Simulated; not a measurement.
# The series with 47 electrons, Ag to No⁵⁵⁺

What does a rising nuclear charge do to the levels of a fixed set of electrons? The series is run ion by ion, all in [Kr] 4d10 5s1.

The numbers are computed with a radial shooting solver on a logarithmic mesh, Libxc functionals (scalar-relativistic Kohn-Sham, r2SCAN, spin-polarised, spherical densities, finite nucleus; open shells are filled with parallel spins first), except any that are marked as measured or tabulated.

## (1) Starting point

```
electrons     : 47
ions          : Ag, Te⁵⁺, La¹⁰⁺, Sm¹⁵⁺, Ho²⁰⁺, Hf²⁵⁺, Ir³⁰⁺, Pb³⁵⁺, Fr⁴⁰⁺, U⁴⁵⁺, Bk⁵⁰⁺, No⁵⁵⁺
configuration : [Kr] 4d10 5s1
```

Outer shells as boxes (Hund's rule):

[Kr] 4d10 5s1
```
[Kr] core
4d [↑↓][↑↓][↑↓][↑↓][↑↓]
5s [↑ ]
```

## (2) Ag

Settings of this run:

```text
Z 47
configuration [Kr] 4d10 5s1
relativity scalar-relativistic
functional r2scan,r2scan
spin polarised
nucleus finite rms 4.5454 fm
c 137.035999084
```

## (3) Te⁵⁺

Settings of this run:

```text
Z 52
configuration [Kr] 4d10 5s1
relativity scalar-relativistic
functional r2scan,r2scan
spin polarised
nucleus finite rms 4.7423 fm
c 137.035999084
```

## (4) La¹⁰⁺

Settings of this run:

```text
Z 57
configuration [Kr] 4d10 5s1
relativity scalar-relativistic
functional r2scan,r2scan
spin polarised
nucleus finite rms 4.855 fm
c 137.035999084
```

## (5) Sm¹⁵⁺

Settings of this run:

```text
Z 62
configuration [Kr] 4d10 5s1
relativity scalar-relativistic
functional r2scan,r2scan
spin polarised
nucleus finite rms 5.0819 fm
c 137.035999084
```

## (6) Ho²⁰⁺

Settings of this run:

```text
Z 67
configuration [Kr] 4d10 5s1
relativity scalar-relativistic
functional r2scan,r2scan
spin polarised
nucleus finite rms 5.2022 fm
c 137.035999084
```

## (7) Hf²⁵⁺

Settings of this run:

```text
Z 72
configuration [Kr] 4d10 5s1
relativity scalar-relativistic
functional r2scan,r2scan
spin polarised
nucleus finite rms 5.347 fm
c 137.035999084
```

## (8) Ir³⁰⁺

Settings of this run:

```text
Z 77
configuration [Kr] 4d10 5s1
relativity scalar-relativistic
functional r2scan,r2scan
spin polarised
nucleus finite rms 5.4032 fm
c 137.035999084
```

## (9) Pb³⁵⁺

Settings of this run:

```text
Z 82
configuration [Kr] 4d10 5s1
relativity scalar-relativistic
functional r2scan,r2scan
spin polarised
nucleus finite rms 5.5012 fm
c 137.035999084
```

## (10) Fr⁴⁰⁺

Settings of this run:

```text
Z 87
configuration [Kr] 4d10 5s1
relativity scalar-relativistic
functional r2scan,r2scan
spin polarised
nucleus finite rms 5.6951 fm
c 137.035999084
```

## (11) U⁴⁵⁺

Settings of this run:

```text
Z 92
configuration [Kr] 4d10 5s1
relativity scalar-relativistic
functional r2scan,r2scan
spin polarised
nucleus finite rms 5.8571 fm
c 137.035999084
```

## (12) Bk⁵⁰⁺

Settings of this run:

```text
Z 97
configuration [Kr] 4d10 5s1
relativity scalar-relativistic
functional r2scan,r2scan
spin polarised
nucleus finite rms 5.8153 fm
c 137.035999084
```

## (13) No⁵⁵⁺

Settings of this run:

```text
Z 102
configuration [Kr] 4d10 5s1
relativity scalar-relativistic
functional r2scan,r2scan
spin polarised
nucleus finite rms 5.8989 fm
c 137.035999084
```

Before running it: what results should come out? Wanted: for each run, ion; E; ε(4p up); ε(4d up); ε(4d down); ε(5s up); ε(5s down, empty); <r>(5s up).

**Answer**, as computed:

```
  ion  E (hartree)  ε(4p up) (eV)  ε(4d up) (eV)  ε(4d down) (eV)  ε(5s up) (eV)  ε(5s down, empty) (eV)  <r>(5s up) (bohr)
   Ag  -5316.67557        -60.251         -7.716           -7.500         -4.961                  -3.462              3.127
 Te⁵⁺  -6789.69432        -175.12        -99.941          -99.533        -65.755                 -62.863              1.813
La¹⁰⁺   -8468.6258        -344.63        -245.02          -244.48        -162.26                 -158.21              1.374
Sm¹⁵⁺  -10358.8704        -562.44        -436.71          -436.04        -291.04                 -285.88              1.120
Ho²⁰⁺  -12467.5939        -827.41        -673.41          -672.61        -451.65                 -445.41             0.9500
Hf²⁵⁺  -14803.4192        -1139.5        -954.54          -953.61        -644.47                 -637.20             0.8251
Ir³⁰⁺  -17376.7841        -1499.2        -1279.9          -1278.8        -870.36                 -862.11             0.7288
Pb³⁵⁺  -20199.9807        -1907.2        -1649.5          -1648.3        -1130.5                 -1121.4             0.6516
Fr⁴⁰⁺  -23287.6265        -2364.4        -2063.6          -2062.2        -1426.6                 -1416.5             0.5881
 U⁴⁵⁺  -26657.7634        -2871.8        -2522.2          -2520.7        -1760.4                 -1749.6             0.5346
Bk⁵⁰⁺  -30333.4958        -3430.8        -3025.8          -3024.1        -2134.7                 -2123.2             0.4887
No⁵⁵⁺  -34340.4173        -4042.7        -3574.7          -3572.8        -2552.5                 -2540.4             0.4486
```

What this shows: From Ag to No⁵⁵⁺ the 5s up level deepens by a factor 515 and shrinks by a factor 6.97. The order of these tabulated levels, which need not hold every outer shell, does not change along the series. The configuration is held, so it need not be the ground state of every ion.

Timing: 12 timed runs behind this took 0.1 to 0.13 s of wall time each (median 0.11 s), on one thread (processor not recorded).
